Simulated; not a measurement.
# YRh: response to strain

YRh is deformed so: zz strain of -1 %. What stress and forces result, by LAPW, PAW and all-electron datasets made for the crystal?

Method: DFT PBEsol, scalar-relativistic.

### Step 1. Starting point

It takes space group Pm-3m (No. 221, cubic). Conventional cell: a = 3.407 Å, b = 3.407 Å, c = 3.407 Å, α = 90.00°, β = 90.00°, γ = 90.00°. Y (site symmetry m-3m) is surrounded by 8 Rh at 2.95 Å. Rh (site symmetry m-3m) is surrounded by 8 Y at 2.95 Å.

As a file:

```
Y Rh
1.0
     3.40700    0.00000    0.00000
     0.00000    3.40700    0.00000
     0.00000    0.00000    3.40700
Y Rh
1 1
Direct
  0.50000 0.50000 0.50000
  0.00000 0.00000 0.00000
```

Atoms are numbered in the order of the input: Y1, Rh2.

### Step 2. After the deformation

Space group Pm-3m before, P4/mmm after.

### Step 3. Full-potential LAPW

input.yaml reads:

```yaml
crystal:
  lattice:
    - [3.407, 0.0, 0.0]
    - [0.0, 3.407, 0.0]
    - [0.0, 0.0, 3.37293]
  atoms:
    - { symbol: "Y", position: [0.5, 0.5, 0.5] }
    - { symbol: Rh, position: [0.0, 0.0, 0.0] }
kpoints:
  mp_grid: { grid: [11, 11, 11] }
  band_path:
    path:
      - [0.0, 0.0, 0.0]
      - [0.0, 0.5, 0.0]
      - [0.5, 0.5, 0.0]
      - [0.0, 0.0, 0.0]
      - [0.0, 0.0, 0.5]
      - [0.0, 0.5, 0.5]
      - [0.5, 0.5, 0.5]
      - [0.0, 0.0, 0.5]
      - [0.0, 0.5, 0.0]
    npoints: 5
scf:
  occupations: { method: fermi_dirac, width: 0.05 }
hamiltonian:
  xc: pbesol
  pseudopotentials: { kind: all_electron, lapw: { basis_error: 0.001 } }
output:
  forces: true
  stress: true
  eigenvalues: true
```

On the command line:

```
dft run input.yaml --threads 1 --pin off --max-ram 3072MiB --backend cpu --events-out ev --progress --plain --runs-dir out
```

Log, cut to the lines that bear on the results:

```text
LAPW: plane waves up to 7.423 Å⁻¹, error target 1.0e-3 eV per atom; small_component_spin mean_spin; Y in spheres of 1.420 Å, 27 of its electrons in bands, Dirac shells []; Rh in spheres of 1.521 Å, 17 of its electrons in bands, Dirac shells []
[...]
Pseudopotentials: kind: all_electron
Pseudopotential: Y, LAPW, valence charge 27, Koelling and Harmon's equation, gaussian nucleus
Pseudopotential: Rh, LAPW, valence charge 17, Koelling and Harmon's equation, gaussian nucleus
Functional definition: PBEsol
[...]
Crystal: 2 atoms, lattice volume = 39.152 Å³
Basis set: ecut = 209.90573476573044 eV, 255 PW (Γ), exchange–correlation at level 2
Bands: 27, of which v1, the nominal top of the filled ones, is band 22 counted from 1 (21 counted from 0)
Symmetry: 16 space group operations
Space group: P4/mmm (ITA 123), of the structure as read, at distance tolerance 3.4e-5 Å
k-points: 126 of 1331
[...]
SCF iter   1: F=—  HF=-222191.002060 eV  |F-HF|=—  |Δ(HF+E_count)|=         —  Δρ=2.25e-2  dr2=1.50e-1  ethr=3.38e-4  ⟨swp⟩=2.6  Hψ=23102  notcnv=0
[...]
the basis was enlarged: its passes take 624.8 KiB over the memory plan, 1 of 1 planned eigensolver slots
[...]
SCF iter  10: F=-222190.527531 eV  HF=-222190.527531 eV  |F-HF|=3.73e-8  |Δ(HF+E_count)|=   9.16e-8  Δρ=5.56e-6  dr2=1.44e-8  ethr=1.15e-9  ⟨swp⟩=2.0  Hψ=10245  notcnv=0
[...]
NSCF: frozen V_eff on 41 k-points
SCF converged after 10 iterations
Free energy (F): -222190.527531 eV
[...]
E sigma→0 (E₀):  -222190.525171 eV
Entropy (-TS):   -0.004720 eV (-2.360 meV/atom)
Fermi energy:    17.683697 eV
[...]
--- Forces (eV/Å), atoms counted from 1 ---
  atom   1  Y     -0.00000000    -0.00000000     0.00000000
  atom   2  Rh    -0.00000000     0.00000000     0.00000000
[...]
--- Stress (GPa, compression-positive) ---
       -1.661508       0.000000       0.000000
        0.000000      -1.661508       0.000000
        0.000000       0.000000      -0.629498
  P = ⅓ Tr σ = -1.3175 GPa (-13.175 kbar)
--- Band table (eV; the first three rows and the last of 126) ---
[...]
```

It took 33 s on 1 thread of Arm Neoverse V2, shared host; peak memory 0.5 GiB.

In short: pressure -1.32 GPa; no gap.

### Step 4. PAW on the default files

input.yaml reads:

```yaml
crystal:
  lattice:
    - [3.407, 0.0, 0.0]
    - [0.0, 3.407, 0.0]
    - [0.0, 0.0, 3.37293]
  atoms:
    - { symbol: "Y", position: [0.5, 0.5, 0.5] }
    - { symbol: Rh, position: [0.0, 0.0, 0.0] }
kpoints:
  mp_grid: { grid: [11, 11, 11] }
scf:
  occupations: { method: fermi_dirac, width: 0.05 }
hamiltonian:
  xc: pbesol
  pseudopotentials: { kind: paw }
output:
  forces: true
  stress: true
  eigenvalues: true
  efg: { contact_densities: true }
```

On the command line:

```
dft run input.yaml --threads 1 --pin off --max-ram 3072MiB --backend cpu --events-out ev --progress --plain --runs-dir out
```

Log, cut to the lines that bear on the results:

```text
Y, Rh: output.efg is read without spin–orbit coupling, which moves field gradients at and beside such atoms by some per cent and up to a factor of two; PAW files take it under magnetization.noncollinear and magnetization.spin_orbit
[...]
Pseudopotentials: kind: paw
Pseudopotential: Y, paw, valence charge 11, recommended cutoff 420 eV (normal)
Pseudopotential: Rh, paw, valence charge 17, recommended cutoff 420 eV (normal)
[... 1 set-up line as earlier in the session ...]
[...]
Crystal: 2 atoms, lattice volume = 39.152 Å³
Basis set: ecut = 420 eV, 751 PW (Γ), exchange–correlation on 48×48×48 points (8 copies of the dense FFT grid, shifted against one another)
Bands: 18, of which v1, the nominal top of the filled ones, is band 14 counted from 1 (13 counted from 0)
[... 2 set-up lines as earlier in the session ...]
k-points: 126 of 1331
[...]
  atom   1  Y     -0.00000000    -0.00000000     0.00000000
  atom   2  Rh    -0.00000000     0.00000000     0.00000000
[...]
--- Stress (GPa, compression-positive) ---
       -1.662302       0.000000       0.000000
        0.000000      -1.662302       0.000000
        0.000000       0.000000      -0.629315
  P = ⅓ Tr σ = -1.3180 GPa (-13.180 kbar)
--- PAW observables at the nuclei: V_zz in 10²¹ V/m², potentials from the cell's mean, atoms counted from 1 ---
  atom   1  Y  V_zz =    +0.539183   η = 0.0000   by run symmetry: allowed
            electrostatic potential = -5722.199450 V   contact ρ = 443167.115416 e/Å³
  atom   2  Rh V_zz =    -0.921883   η = 0.0000   by run symmetry: allowed
            electrostatic potential = -7023.377484 V   contact ρ = 788685.743283 e/Å³
--- Band table (eV; the first three rows and the last of 126) ---
  k-point 0: bands = ["-62.2603", "-30.1960", "-30.1960", "-30.1862", "-26.3077", "-6.1515", "-6.1515", "-6.1396", "9.7478", "11.7128", "11.7326", "13.9683", "14.0250", "14.0250", "17.8698", "17.9693", "21.6761", "21.6911"]
[...]
```

It took 5 s on 1 thread of Arm Neoverse V2, shared host; peak memory 0.41 GiB.

Read from it: pressure -1.32 GPa; no gap; Vzz Y1 0.54 (η = 0.00), Rh2 -0.92 (η = 0.00) (10²¹ V/m²).

### Step 5. Datasets made for this crystal

Edit input.yaml of step 4 so:

```diff
@@ -14,3 +14,3 @@
   xc: pbesol
-  pseudopotentials: { kind: paw }
+  pseudopotentials: { kind: all_electron, datasets: crystal }
 output:
```

On the command line:

```
dft run input.yaml --threads 1 --pin off --max-ram 3072MiB --backend cpu --events-out ev --progress --plain --runs-dir out
```

Log, cut to the lines that bear on the results:

```text
[...]
band count auto-derived: 21 (N_el = 28.0; filled up to band 14; 18 by the electrons, moments and atoms)
Y, Rh: output.efg is read without spin–orbit coupling, which moves field gradients at and beside such atoms by some per cent and up to a factor of two; PAW files take it under magnetization.noncollinear and magnetization.spin_orbit
[...]
[... 1 set-up line as earlier in the session ...]
Pseudopotential: Y, paw, valence charge 11, recommended cutoff 240 eV (normal), Koelling and Harmon's equation, gaussian nucleus
Pseudopotential: Rh, paw, valence charge 17, recommended cutoff 240 eV (normal), Koelling and Harmon's equation, gaussian nucleus
[... 1 set-up line as earlier in the session ...]
[...]
Crystal: 2 atoms, lattice volume = 39.152 Å³
Basis set: ecut = 240 eV, 341 PW (Γ), exchange–correlation on 36×36×36 points (8 copies of the dense FFT grid, shifted against one another)
[...]
  atom   1  Y      0.00000000     0.00000000     0.00000000
  atom   2  Rh     0.00000000    -0.00000000     0.00000000
[...]
--- Stress (GPa, compression-positive) ---
       -1.661366       0.000000       0.000000
        0.000000      -1.661366       0.000000
        0.000000       0.000000      -0.629640
  P = ⅓ Tr σ = -1.3175 GPa (-13.175 kbar)
--- PAW observables at the nuclei: V_zz in 10²¹ V/m², potentials from the cell's mean, atoms counted from 1 ---
  atom   1  Y  V_zz =    +0.532595   η = 0.0000   by run symmetry: allowed
            electrostatic potential = -5720.243726 V   contact ρ = 443231.921962 e/Å³
  atom   2  Rh V_zz =    -0.932545   η = 0.0000   by run symmetry: allowed
            electrostatic potential = -7021.535332 V   contact ρ = 788707.842478 e/Å³
--- Band table (eV; the first three rows and the last of 126) ---
  k-point 0: bands = ["-60.2637", "-28.1944", "-28.1944", "-28.1848", "-24.3122", "-4.1552", "-4.1552", "-4.1433", "11.7446", "13.7082", "13.7279", "15.9643", "16.0209", "16.0209", "19.8674", "19.9670", "23.6742", "23.6892", "23.6892"]
[...]
```

It took 15 s on 1 thread of Arm Neoverse V2, shared host; peak memory 0.55 GiB.

In short: pressure -1.32 GPa; no gap; Vzz Y1 0.53 (η = 0.00), Rh2 -0.93 (η = 0.00) (10²¹ V/m²).

### Step 6. Side by side

Stress (GPa, compression positive):

| method | xx | yy | zz | yz | xz | xy |
| --- | --- | --- | --- | --- | --- | --- |
| LAPW | -1.66 | -1.66 | -0.63 | 0.00 | 0.00 | 0.00 |
| PAW | -1.66 | -1.66 | -0.63 | 0.00 | 0.00 | 0.00 |
| crystal datasets | -1.66 | -1.66 | -0.63 | 0.00 | 0.00 | 0.00 |

| method | pressure (GPa) | Vzz Y1 (10²¹ V/m²) | Vzz Rh2 (10²¹ V/m²) | SCF cycles, all passes |
| --- | --- | --- | --- | --- |
| LAPW | -1.32 | – | – | 10 |
| PAW | -1.32 | 0.54 | -0.92 | 6 |
| crystal datasets | -1.32 | 0.53 | -0.93 | 9 |

### Step 7. Results

| quantity | value |
| --- | --- |
| pressure | LAPW -1.32, PAW -1.32, crystal datasets -1.32 GPa |
| largest shear or deviatoric stress (LAPW) | 0.69 GPa |

What this shows: The largest part of the stress beyond the pressure is 0.69 GPa in size, in the zz component; the atoms are carried along and not relaxed. No run of the undeformed cell stands beside it, so the pressure holds what the given cell had before the change. PAW: stress within 0.01 GPa of LAPW. Crystal datasets: stress within 0.01 GPa of LAPW.
